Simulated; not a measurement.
# Ga: stress in a strained cell

Ga is deformed so: equal xx and yy strain of +1 %. What stress and forces result, by LAPW, PAW and all-electron datasets made for the crystal?

Method: DFT PBE, scalar-relativistic.

## (1) The structure to begin with

Symmetry: Cmce, No. 64, orthorhombic system. Conventional cell: a = 4.511 Å, b = 7.645 Å, c = 4.517 Å, α = 90.00°, β = 90.00°, γ = 90.00°. Ga (site symmetry m) has 7 Ga at 2.44 to 2.79 Å as nearest neighbours.

As a file:

```
Ga
1.0
     2.25535   -3.82240    0.00000
     2.25535    3.82240    0.00000
     0.00000    0.00000    4.51670
Ga
4
Direct
  0.15250 0.84750 0.07850
  0.65250 0.34750 0.42150
  0.84750 0.15250 0.92150
  0.34750 0.65250 0.57850
```

Atoms are numbered in the order of the input: Ga1, Ga2, Ga3, Ga4.

## (2) The deformed structure

Space group Cmce before, Cmce after.

## (3) All-electron LAPW

Input file input.yaml:

```yaml
crystal:
  lattice:
    - [2.2779035, -3.860624, 0.0]
    - [2.2779035, 3.860624, 0.0]
    - [0.0, 0.0, 4.5167]
  atoms:
    - { symbol: Ga, position: [0.1525, 0.8475, 0.0785] }
    - { symbol: Ga, position: [0.6525, 0.3475, 0.4215] }
    - { symbol: Ga, position: [0.8475, 0.1525, 0.9215] }
    - { symbol: Ga, position: [0.3475, 0.6525, 0.5785] }
kpoints:
  mp_grid: { grid: [9, 9, 8] }
  band_path:
    path:
      - [0.0, 0.0, 0.0]
      - [-0.5, 0.5, 0.0]
      - [-0.337035342, 0.662964658, 0.0]
      - [0.337035342, 0.337035342, 0.0]
      - [0.0, 0.0, 0.0]
      - [0.0, 0.0, 0.5]
      - [0.337035342, 0.337035342, 0.5]
      - [-0.337035342, 0.662964658, 0.5]
      - [-0.5, 0.5, 0.5]
    npoints: 5
scf:
  occupations: { method: fermi_dirac, width: 0.05 }
hamiltonian:
  xc: pbe
  pseudopotentials: { kind: all_electron, lapw: { basis_error: 0.001 } }
output:
  forces: true
  stress: true
  eigenvalues: true
```

The run is started by

```console
> dft run input.yaml --threads 1 --pin off --max-ram 6144MiB --backend cpu --events-out ev --progress --plain --runs-dir out
```

The program printed, cut to the lines that bear on the results:

```text
LAPW: plane waves up to 9.144 Å⁻¹, error target 1.0e-3 eV per atom; small_component_spin mean_spin; Ga in spheres of 1.230 Å, 21 of its electrons in bands, Dirac shells []
[...]
Pseudopotentials: kind: all_electron
Pseudopotential: Ga, LAPW, valence charge 21, Koelling and Harmon's equation, gaussian nucleus
Functional definition: PBE
[...]
Crystal: 4 atoms, lattice volume = 79.441 Å³
Basis set: ecut = 318.54483788627635 eV, 1045 PW (Γ), exchange–correlation at level 2
Bands: 51, of which v1, the nominal top of the filled ones, is band 42 counted from 1 (41 counted from 0)
Symmetry: 8 space group operations
Space group: Cmce (ITA 64), of the structure as read, at distance tolerance 4.3e-5 Å
k-points: 125 of 648
[...]
SCF iter   1: F=—  HF=-211599.479807 eV  |F-HF|=—  |Δ(HF+E_count)|=         —  Δρ=1.91e-2  dr2=2.18e-1  ethr=2.58e-4  ⟨swp⟩=2.9  Hψ=39754  notcnv=0
[...]
the basis was enlarged: its passes take 117.4 KiB over the memory plan, 1 of 1 planned eigensolver slots
[...]
SCF iter   7: F=-211599.355895 eV  HF=-211599.355895 eV  |F-HF|=1.22e-8  |Δ(HF+E_count)|=   8.59e-7  Δρ=5.70e-6  dr2=2.21e-8  ethr=8.24e-10  ⟨swp⟩=3.0  Hψ=18812  notcnv=0
[...]
NSCF: frozen V_eff on 41 k-points
SCF converged after 7 iterations
Free energy (F): -211599.355895 eV
[...]
E sigma→0 (E₀):  -211599.351680 eV
Entropy (-TS):   -0.008430 eV (-2.107 meV/atom)
Fermi energy:    10.820254 eV
[...]
--- Forces (eV/Å), atoms counted from 1 ---
  atom   1  Ga     0.00000000    -0.38126843     0.10020706
  atom   2  Ga    -0.00000000    -0.38126843    -0.10020706
  atom   3  Ga    -0.00000000     0.38126843    -0.10020706
  atom   4  Ga    -0.00000000     0.38126843     0.10020706
[...]
--- Stress (GPa, compression-positive) ---
        0.723670       0.000000       0.000000
        0.000000       2.079427       0.000000
        0.000000       0.000000       0.633761
  P = ⅓ Tr σ = 1.1456 GPa (11.456 kbar)
--- Band table (eV; the first three rows and the last of 125) ---
[...]
```

Run time: 88 s. Hardware: 1 thread of Intel Xeon Platinum 8488C (Sapphire Rapids), shared host; peak memory 0.99 GiB.

In short: pressure 1.15 GPa; no gap; largest force 0.394 eV/Å.

## (4) PAW with frozen cores

Input file input.yaml:

```yaml
crystal:
  lattice:
    - [2.2779035, -3.860624, 0.0]
    - [2.2779035, 3.860624, 0.0]
    - [0.0, 0.0, 4.5167]
  atoms:
    - { symbol: Ga, position: [0.1525, 0.8475, 0.0785] }
    - { symbol: Ga, position: [0.6525, 0.3475, 0.4215] }
    - { symbol: Ga, position: [0.8475, 0.1525, 0.9215] }
    - { symbol: Ga, position: [0.3475, 0.6525, 0.5785] }
kpoints:
  mp_grid: { grid: [9, 9, 8] }
scf:
  occupations: { method: fermi_dirac, width: 0.05 }
hamiltonian:
  xc: pbe
  pseudopotentials: { kind: paw }
output:
  forces: true
  stress: true
  eigenvalues: true
  efg: { contact_densities: true }
```

The run is started by

```console
> dft run input.yaml --threads 1 --pin off --max-ram 6144MiB --backend cpu --events-out ev --progress --plain --runs-dir out
```

The program printed, cut to the lines that bear on the results:

```text
[...]
Pseudopotentials: kind: paw
Pseudopotential: Ga, paw, valence charge 13, recommended cutoff 420 eV (normal)
[... 1 set-up line as earlier in the session ...]
[...]
Crystal: 4 atoms, lattice volume = 79.441 Å³
Basis set: ecut = 420 eV, 1545 PW (Γ), exchange–correlation on 60×60×64 points (8 copies of the dense FFT grid, shifted against one another)
Bands: 32, of which v1, the nominal top of the filled ones, is band 26 counted from 1 (25 counted from 0)
[... 2 set-up lines as earlier in the session ...]
k-points: 125 of 648
[...]
SCF iter   1: F=—  HF=-15132.051050 eV  |F-HF|=—  |Δ(HF+E_count)|=         —  Δρ=1.29e-3  dr2=1.49e-3  ethr=1.77e-3  ⟨swp⟩=6.0  Hψ=15619  notcnv=0  defer=5
[...]
--- Stress (GPa, compression-positive) ---
        0.700341       0.000000       0.000000
        0.000000       2.072584       0.000000
        0.000000       0.000000       0.607814
  P = ⅓ Tr σ = 1.1269 GPa (11.269 kbar)
--- PAW observables at the nuclei: V_zz in 10²¹ V/m², potentials from the cell's mean, atoms counted from 1 ---
  atom   1  Ga V_zz =    -5.321985   η = 0.1714   by run symmetry: allowed
            electrostatic potential = -4132.088272 V   contact ρ = 187432.732556 e/Å³
  atom   2  Ga V_zz =    -5.321985   η = 0.1714   by run symmetry: allowed
            electrostatic potential = -4132.088272 V   contact ρ = 187432.732556 e/Å³
  atom   3  Ga V_zz =    -5.321985   η = 0.1714   by run symmetry: allowed
            electrostatic potential = -4132.088272 V   contact ρ = 187432.732556 e/Å³
  atom   4  Ga V_zz =    -5.321985   η = 0.1714   by run symmetry: allowed
            electrostatic potential = -4132.088272 V   contact ρ = 187432.732556 e/Å³
--- Band table (eV; the first three rows and the last of 125) ---
[...]
```

Wall time 9.9 s (1 thread of Intel Xeon Platinum 8488C (Sapphire Rapids), shared host); peak memory 0.57 GiB.

Result: pressure 1.13 GPa; no gap; largest force 0.396 eV/Å; Vzz Ga1 -5.32 (η = 0.17) (10²¹ V/m²).

## (5) Datasets made for this crystal

Edit input.yaml of step 4 so:

```diff
@@ -16,3 +16,3 @@
   xc: pbe
-  pseudopotentials: { kind: paw }
+  pseudopotentials: { kind: all_electron, datasets: crystal }
 output:
```

The run is started by

```console
> dft run input.yaml --threads 1 --pin off --max-ram 6144MiB --backend cpu --events-out ev --progress --plain --runs-dir out
```

The program printed, cut to the lines that bear on the results:

```text
[...]
[... 1 set-up line as earlier in the session ...]
Pseudopotential: Ga, paw, valence charge 13, recommended cutoff 300 eV (normal), Koelling and Harmon's equation, gaussian nucleus
[... 1 set-up line as earlier in the session ...]
[...]
Crystal: 4 atoms, lattice volume = 79.441 Å³
Basis set: ecut = 300 eV, 913 PW (Γ), exchange–correlation on 54×54×54 points (8 copies of the dense FFT grid, shifted against one another)
Bands: 32, of which v1, the nominal top of the filled ones, is band 26 counted from 1 (25 counted from 0)
[... 2 set-up lines as earlier in the session ...]
k-points: 125 of 648
[...]
SCF iter   1: F=—  HF=-211599.399328 eV  |F-HF|=—  |Δ(HF+E_count)|=         —  Δρ=2.56e-2  dr2=4.62e-1  ethr=9.48e-4  ⟨swp⟩=3.6  Hψ=20165  notcnv=0
[...]
--- Stress (GPa, compression-positive) ---
        0.720352       0.000000       0.000000
        0.000000       2.079063       0.000000
        0.000000       0.000000       0.631336
  P = ⅓ Tr σ = 1.1436 GPa (11.436 kbar)
--- PAW observables at the nuclei: V_zz in 10²¹ V/m², potentials from the cell's mean, atoms counted from 1 ---
  atom   1  Ga V_zz =    -5.343558   η = 0.1673   by run symmetry: allowed
            electrostatic potential = -4132.079864 V   contact ρ = 187502.443027 e/Å³
  atom   2  Ga V_zz =    -5.343558   η = 0.1673   by run symmetry: allowed
            electrostatic potential = -4132.079864 V   contact ρ = 187502.443027 e/Å³
  atom   3  Ga V_zz =    -5.343558   η = 0.1673   by run symmetry: allowed
            electrostatic potential = -4132.079864 V   contact ρ = 187502.443027 e/Å³
  atom   4  Ga V_zz =    -5.343558   η = 0.1673   by run symmetry: allowed
            electrostatic potential = -4132.079864 V   contact ρ = 187502.443027 e/Å³
--- Band table (eV; the first three rows and the last of 125) ---
[...]
```

Wall time 35 s (1 thread of Intel Xeon Platinum 8488C (Sapphire Rapids), shared host); peak memory 1.1 GiB.

In short: pressure 1.14 GPa; no gap; largest force 0.395 eV/Å; Vzz Ga1 -5.34 (η = 0.17) (10²¹ V/m²).

## (6) Side by side

Stress (GPa, compression positive):

```csv
method,xx,yy,zz,yz,xz,xy
LAPW,0.72,2.08,0.63,0.00,0.00,0.00
PAW,0.70,2.07,0.61,0.00,0.00,0.00
crystal datasets,0.72,2.08,0.63,0.00,0.00,0.00
```

Forces (eV/Å):

```csv
atom,LAPW x,LAPW y,LAPW z,PAW x,PAW y,PAW z,crystal datasets x,crystal datasets y,crystal datasets z
Ga1,0.000,-0.381,0.100,0.000,-0.383,0.101,0.000,-0.382,0.100
Ga2,0.000,-0.381,-0.100,0.000,-0.383,-0.101,0.000,-0.382,-0.100
Ga3,0.000,0.381,-0.100,0.000,0.383,-0.101,0.000,0.382,-0.100
Ga4,0.000,0.381,0.100,0.000,0.383,0.101,0.000,0.382,0.100
```

```
          method  pressure (GPa)  largest force (eV/Å)  Vzz Ga1 (10²¹ V/m²)  SCF cycles, all passes
            LAPW            1.15                 0.394                    –                       7
             PAW            1.13                 0.396                -5.32                       7
crystal datasets            1.14                 0.395                -5.34                       9
```

## (7) Outcome

```
                                 quantity                                           value
                                 pressure  LAPW 1.15, PAW 1.13, crystal datasets 1.14 GPa
largest shear or deviatoric stress (LAPW)                                        0.93 GPa
```

In words: The largest part of the stress beyond the pressure is 0.93 GPa in size, in the yy component; the atoms are carried along and not relaxed. No run of the undeformed cell stands beside it, so the pressure holds what the given cell had before the change. Crystal datasets: stress within 0.01 GPa of LAPW, forces within 1 meV/Å.
